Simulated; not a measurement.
Molecular dynamics of Al₅HO₈

The input (input.yaml):

```yaml
accuracy: low
crystal:
  lattice:
    - [5.671453, 0.0, 0.0]
    - [-2.835727, 4.911622, 0.0]
    - [0.0, 0.0, 8.913149]
  atoms:
    - { symbol: Al, position: [0.16571, 0.33142, 0.36466] }
    - { symbol: Al, position: [0.66858, 0.83429, 0.36466] }
    - { symbol: Al, position: [0.16571, 0.83429, 0.36466] }
    - { symbol: Al, position: [0.33142, 0.16571, 0.86466] }
    - { symbol: Al, position: [0.83429, 0.66858, 0.86466] }
    - { symbol: Al, position: [0.83429, 0.16571, 0.86466] }
    - { symbol: Al, position: [0.6666667, 0.3333333, 0.15891] }
    - { symbol: Al, position: [0.3333333, 0.6666667, 0.65891] }
    - { symbol: Al, position: [0.3333333, 0.6666667, 0.04739] }
    - { symbol: Al, position: [0.6666667, 0.3333333, 0.54739] }
    - { symbol: H, position: [0.0, 0.0, 0.09353] }
    - { symbol: H, position: [0.0, 0.0, 0.59353] }
    - { symbol: O, position: [0.0, 0.0, 0.98253] }
    - { symbol: O, position: [0.0, 0.0, 0.48253] }
    - { symbol: O, position: [0.514475, 0.02895, 0.00016] }
    - { symbol: O, position: [0.97105, 0.485525, 0.00016] }
    - { symbol: O, position: [0.514475, 0.485525, 0.00016] }
    - { symbol: O, position: [0.02895, 0.514475, 0.50016] }
    - { symbol: O, position: [0.485525, 0.97105, 0.50016] }
    - { symbol: O, position: [0.485525, 0.514475, 0.50016] }
    - { symbol: O, position: [0.33153, 0.165765, 0.26224] }
    - { symbol: O, position: [0.834235, 0.165765, 0.26224] }
    - { symbol: O, position: [0.834235, 0.66847, 0.26224] }
    - { symbol: O, position: [0.165765, 0.33153, 0.76224] }
    - { symbol: O, position: [0.165765, 0.834235, 0.76224] }
    - { symbol: O, position: [0.66847, 0.834235, 0.76224] }
    - { symbol: O, position: [0.3333333, 0.6666667, 0.25447] }
    - { symbol: O, position: [0.6666667, 0.3333333, 0.75447] }
basis:
  ecutwfc: 420.0
kpoints:
  mp_grid: { grid: [2, 2, 1] }
hamiltonian:
  xc: pbe
  dispersion: d3bj
scf:
  occupations: { method: fermi_dirac, width: 0.05 }
  lower_state_search: "off"
md:
  timestep: 0.5
  n_steps: 210
  ensemble: nve
  temperature: 800.0
  initial_velocities: maxwell_boltzmann
  seed: 976982
```

Launched with:

```bash
$ dft run input.yaml --threads 1 --pin off --max-ram 3072MiB --backend cpu --events-out ev --progress --plain --runs-dir out
```

It starts from an unrelaxed structure (largest force component 0.10 eV/Å).

Output, in part (step lines):

```
md step     0: t =     0.00 fs  T =   800.0 K  F+E_penalty+E_count = -14529.23957486 eV  E_kin = 2.792016 eV  conserved = -14526.44755889 eV  (7 SCF iters)
[... lines left out ...]
```

The steps, from the saved trajectory:

```json
{"time (fs)": "0.0", "T (K)": "800", "potential energy less start (eV)": "0.000", "conserved less start (meV/atom)": "0.00"}
{"time (fs)": "3.5", "T (K)": "701", "potential energy less start (eV)": "0.347", "conserved less start (meV/atom)": "0.01"}
{"time (fs)": "7.0", "T (K)": "474", "potential energy less start (eV)": "1.138", "conserved less start (meV/atom)": "0.04"}
{"time (fs)": "10.5", "T (K)": "269", "potential energy less start (eV)": "1.855", "conserved less start (meV/atom)": "0.06"}
{"time (fs)": "14.0", "T (K)": "200", "potential energy less start (eV)": "2.095", "conserved less start (meV/atom)": "0.05"}
{"time (fs)": "17.5", "T (K)": "264", "potential energy less start (eV)": "1.871", "conserved less start (meV/atom)": "0.04"}
{"time (fs)": "21.0", "T (K)": "376", "potential energy less start (eV)": "1.481", "conserved less start (meV/atom)": "0.03"}
{"time (fs)": "24.5", "T (K)": "440", "potential energy less start (eV)": "1.256", "conserved less start (meV/atom)": "0.02"}
{"time (fs)": "28.0", "T (K)": "421", "potential energy less start (eV)": "1.323", "conserved less start (meV/atom)": "0.03"}
{"time (fs)": "31.5", "T (K)": "349", "potential energy less start (eV)": "1.574", "conserved less start (meV/atom)": "0.04"}
{"time (fs)": "35.0", "T (K)": "292", "potential energy less start (eV)": "1.775", "conserved less start (meV/atom)": "0.04"}
{"time (fs)": "38.5", "T (K)": "287", "potential energy less start (eV)": "1.790", "conserved less start (meV/atom)": "0.04"}
{"time (fs)": "42.0", "T (K)": "335", "potential energy less start (eV)": "1.624", "conserved less start (meV/atom)": "0.04"}
{"time (fs)": "45.5", "T (K)": "391", "potential energy less start (eV)": "1.427", "conserved less start (meV/atom)": "0.03"}
{"time (fs)": "49.0", "T (K)": "419", "potential energy less start (eV)": "1.331", "conserved less start (meV/atom)": "0.03"}
{"time (fs)": "52.5", "T (K)": "412", "potential energy less start (eV)": "1.355", "conserved less start (meV/atom)": "0.04"}
{"time (fs)": "56.0", "T (K)": "403", "potential energy less start (eV)": "1.385", "conserved less start (meV/atom)": "0.04"}
{"time (fs)": "59.5", "T (K)": "407", "potential energy less start (eV)": "1.373", "conserved less start (meV/atom)": "0.03"}
{"time (fs)": "63.0", "T (K)": "404", "potential energy less start (eV)": "1.383", "conserved less start (meV/atom)": "0.03"}
{"time (fs)": "66.5", "T (K)": "394", "potential energy less start (eV)": "1.418", "conserved less start (meV/atom)": "0.04"}
{"time (fs)": "70.0", "T (K)": "408", "potential energy less start (eV)": "1.369", "conserved less start (meV/atom)": "0.04"}
{"time (fs)": "73.5", "T (K)": "449", "potential energy less start (eV)": "1.227", "conserved less start (meV/atom)": "0.03"}
{"time (fs)": "77.0", "T (K)": "479", "potential energy less start (eV)": "1.120", "conserved less start (meV/atom)": "0.03"}
{"time (fs)": "80.5", "T (K)": "471", "potential energy less start (eV)": "1.150", "conserved less start (meV/atom)": "0.03"}
{"time (fs)": "84.0", "T (K)": "421", "potential energy less start (eV)": "1.322", "conserved less start (meV/atom)": "0.03"}
{"time (fs)": "87.5", "T (K)": "363", "potential energy less start (eV)": "1.526", "conserved less start (meV/atom)": "0.04"}
{"time (fs)": "91.0", "T (K)": "340", "potential energy less start (eV)": "1.608", "conserved less start (meV/atom)": "0.05"}
{"time (fs)": "94.5", "T (K)": "369", "potential energy less start (eV)": "1.505", "conserved less start (meV/atom)": "0.04"}
{"time (fs)": "98.0", "T (K)": "421", "potential energy less start (eV)": "1.322", "conserved less start (meV/atom)": "0.03"}
{"time (fs)": "101.5", "T (K)": "451", "potential energy less start (eV)": "1.218", "conserved less start (meV/atom)": "0.03"}
{"time (fs)": "105.0", "T (K)": "431", "potential energy less start (eV)": "1.287", "conserved less start (meV/atom)": "0.03"}
```

All steps were run. The conserved energy stayed within 0.062 meV per atom of its start (net change 0.03 meV per atom), so the integration is sound. The temperature averaged 0.52 of the 800 K drawn at the start: a run that starts near a minimum puts about half its kinetic energy into the potential. A run of 0.1 ps of so small a system gives no equilibrium averages. Limits of this set-up: coarse k mesh, low accuracy level.

Mean squared displacements from the first frame to the last, about the centre of mass: Al 0.01 Å², H 0.09 Å², O 0.01 Å².

Last frame:

```xyz
28
Lattice="5.6715 0.0000 0.0000 -2.8357 4.9116 0.0000 0.0000 0.0000 8.9131" Properties=species:S:1:pos:R:3
Al 0.024 1.671 3.254
Al 1.286 4.239 3.213
Al -1.476 4.055 3.216
Al 1.447 0.847 7.673
Al 2.876 3.290 7.701
Al 4.330 0.773 7.788
Al 2.881 1.582 1.430
Al 0.076 3.330 5.935
Al 0.127 3.219 0.366
Al 2.715 1.676 4.882
H 0.220 -0.309 0.851
H -0.193 0.029 5.273
O 0.101 -0.112 8.809
O -0.126 0.013 4.280
O 2.905 0.049 -0.028
O 4.173 2.323 -0.022
O 1.570 2.267 0.039
O -1.381 2.561 4.436
O -0.085 4.778 4.471
O 1.193 2.623 4.522
O 1.450 0.731 2.226
O 4.323 0.845 2.248
O 2.728 3.297 2.350
O 0.036 1.686 6.848
O -1.466 4.101 6.682
O 1.417 4.109 6.951
O -0.017 3.271 2.295
O 2.850 1.647 6.721
```

The run took 8.7 min on 1 CPU thread of a shared host.
